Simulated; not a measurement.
Crystal: CdHgSe2.

```
CELL_PARAMETERS angstrom
4.36423 0.00000 0.00000
0.00000 4.36423 0.00000
0.00000 0.00000 6.15924
ATOMIC_POSITIONS crystal
Hg 0.99254 0.99088 0.00282
Cd 0.50647 0.49935 0.49060
Se 0.50033 0.00369 0.74730
Se 0.99718 0.49393 0.24643
```

The cell comes from a database or a generator and needn't be the stable form of this composition.

The cell isn't the ideal one: atoms moved at random, drawn with an rms of 0.05 Å.

A run of the program on this cell left the log below. Logs are shortened: lines on timing, memory, paths and dates and some standing lists are left out, and cuts for length are marked.

```text
Warning: RAYON_NUM_THREADS=2 ignored (pool sized by the plan → 2); use --threads N
Engine: dft, aarch64-unknown-linux-gnu
Pseudopotentials: kind: paw
Pseudopotential: Hg, paw, valence charge 20, recommended cutoff 420 eV (normal), Hg.paw
Pseudopotential: Cd, paw, valence charge 20, recommended cutoff 420 eV (normal), Cd.paw
Pseudopotential: Se, paw, valence charge 16, recommended cutoff 420 eV (normal), Se.paw
Functional definition: PBEsol
  exchange = pbesol_x
  correlation = pbesol_c
Crystal: 4 atoms, lattice volume = 117.312 Å³
Basis set: ecut = 420 eV, 2301 PW (Γ), exchange–correlation on 60×60×90 points (8 copies of the dense FFT grid, shifted against one another)
Bands: 44, of which v1, the nominal top of the filled ones, is band 36 counted from 1 (35 counted from 0)
Symmetry: 1 space group operations
Space group: P1 (ITA 1), of the structure as read, at distance tolerance 4.9e-5 Å
k-points: 92 of 180 (time reversal used)
Non-local potential: Hg, projectors of the file, l = 0: 3, l = 1: 2, l = 2: 2, l = 3: 1
Non-local potential: Cd, projectors of the file, l = 0: 3, l = 1: 2, l = 2: 2, l = 3: 1
Non-local potential: Se, projectors of the file, l = 0: 2, l = 1: 2, l = 2: 3, l = 3: 1
PAW form: soft (Blöchl's): semilocal exchange-correlation on the pseudo side does not see the compensation charge
PAW frozen core: Hg, regenerated for the run's functional, and the local potential with it (the file was generated under x = pbe(κ = 0.804, μ = 0.2195149727645171), c = pbe(β = 0.06672455060314922))
PAW frozen core: Cd, regenerated for the run's functional, and the local potential with it (the file was generated under x = pbe(κ = 0.804, μ = 0.2195149727645171), c = pbe(β = 0.06672455060314922))
[... 22 lines left out ...]
E sigma→0 (E₀):  -32701.984501 eV
Entropy (-TS):   -0.001620 eV (-0.405 meV/atom)
Fermi energy:    7.464698 eV
--- Per-component energies (eV) ---
  E_band       = -1807.857860
  E_kinetic    = 1343.328028
  E_local      = -12362.535648  (includes V_loc(G=0)·N_el)
  E_nonlocal   = -1071.335688
  E_hartree    = 5753.435059
  E_xc         = -599.088803
  E_vxc        = -676.319810  (∫ρ·V_xc dr)
  E_paw        = -17550.612518  (= ΣΔE_a)
  E_vpaw       = -547.863679  (= ΣTr[D̂ρ^β])
  E_aug_tail   = -0.000300  (compensation charges beyond the density's cutoff)
  E_ewald      = -8217.861331
  E_core_change = 2.687512  (= ΣΔE_core)
  E_smearing   = -0.001620  (= −TS)
  E_closure    = 0.000000  (closes the sum)
  Σ components = -32701.985311   (vs F -32701.985311, Δ=0.00e0)
--- Forces (eV/Å), atoms counted from 1 ---
  atom   1  Hg     0.07940262     0.02516364    -0.23541684
  atom   2  Cd    -0.17149191     0.07588828     0.28042791
  atom   3  Se    -0.12072123    -0.10771988    -0.16394180
  atom   4  Se     0.21280210     0.00667087     0.11897126
  max |Σ_I F_I| component: 4.05e-5 eV/Å
--- Stress (GPa, compression-positive) ---
       -1.279445      -0.009544      -0.117595
       -0.009544      -1.326324      -0.168221
       -0.117594      -0.168221      -1.366573
  P = ⅓ Tr σ = -1.3241 GPa (-13.241 kbar)
--- Band table (eV; the first three rows and the last of 92) ---
  k-point 0: bands = ["-106.7397", "-94.2657", "-55.3654", "-55.3637", "-55.3618", "-55.1573", "-55.1525", "-55.1435", "-39.7444", "-39.7413", "-39.7283", "-39.7132", "-39.7106", "-39.5830", "-39.5810", "-39.5625", "-39.5546", "-39.5503", "-5.4390", "-4.8532", "-0.5373", "-0.4885", "-0.3968", "-0.3550", "-0.2507", "0.8989", "0.9940", "1.1370", "1.3057", "1.4351", "2.9485", "5.4085", "5.4580", "7.0613", "7.3983", "7.4079", "7.4131", "10.4302", "10.5707", "13.0540", "13.0747", "13.0885", "15.7925"]
  k-point 1: bands = ["-106.7397", "-94.2657", "-55.3654", "-55.3637", "-55.3618", "-55.1573", "-55.1525", "-55.1435", "-39.7444", "-39.7413", "-39.7283", "-39.7132", "-39.7106", "-39.5830", "-39.5810", "-39.5625", "-39.5546", "-39.5503", "-5.3978", "-4.8968", "-0.5348", "-0.4856", "-0.4190", "-0.3491", "-0.2505", "0.8845", "0.9788", "1.0738", "1.2608", "1.4348", "3.2624", "5.5555", "5.6128", "6.1335", "7.1792", "7.1865", "8.4105", "10.5341", "10.5952", "12.5173", "13.3791", "13.3859", "15.4360"]
  k-point 2: bands = ["-106.7397", "-94.2657", "-55.3654", "-55.3637", "-55.3618", "-55.1573", "-55.1525", "-55.1435", "-39.7444", "-39.7413", "-39.7283", "-39.7132", "-39.7106", "-39.5830", "-39.5810", "-39.5625", "-39.5546", "-39.5503", "-5.3083", "-4.9902", "-0.5310", "-0.4812", "-0.4509", "-0.3437", "-0.2502", "0.8612", "0.9455", "0.9741", "1.2378", "1.4343", "3.9048", "5.2160", "5.9413", "6.0264", "6.6568", "6.7030", "9.4849", "10.4016", "10.9198", "11.6574", "14.1775", "14.1840", "15.0342"]
  k-point 91: bands = ["-106.7397", "-94.2657", "-55.3656", "-55.3638", "-55.3619", "-55.1574", "-55.1526", "-55.1436", "-39.7443", "-39.7414", "-39.7283", "-39.7133", "-39.7105", "-39.5831", "-39.5810", "-39.5625", "-39.5546", "-39.5502", "-5.0085", "-4.7618", "-0.3887", "-0.3830", "-0.2690", "-0.2160", "-0.2135", "1.1365", "1.1638", "1.3170", "1.5547", "1.5597", "2.5447", "3.3161", "5.0533", "5.1543", "5.2006", "5.2866", "11.0409", "11.7894", "11.9734", "12.1415", "13.9914", "14.1307", "14.8158"]
```

Q: Write the input and the command behind it.

A: Single point with PBEsol, no spin polarisation. The files as run (others can give the same):

input.yaml
```yaml
crystal:
  lattice:
    - [4.3642254, 0.0, 0.0]
    - [0.0, 4.3642254, 0.0]
    - [0.0, 0.0, 6.15924203]
  atoms:
    - { symbol: Hg, position: [-0.007463, -0.009124, 0.002824] }
    - { symbol: Cd, position: [0.50647, 0.499352, 0.4906] }
    - { symbol: Se, position: [0.500326, 0.003687, 0.747299] }
    - { symbol: Se, position: [-0.002817, 0.49393, 0.246429] }
hamiltonian:
  xc: pbesol
  pseudopotentials: { kind: paw }
kpoints:
  mp_grid: { grid: [6, 6, 5] }
scf:
  occupations: { method: fermi_dirac, width: 0.05 }
output:
  forces: true
  stress: true
  eigenvalues: true
```

Potentials or basis: built-in PAW.
Command:
```sh
$ dft run input.yaml --threads 2 --pin off --max-ram 5632MiB --backend cpu --events-out ev --progress --plain --runs-dir out
```

Caveat: the PAW data sets come from PBE, with cores solved anew for the run's functional, which leaves a small shift of forces and pressure.
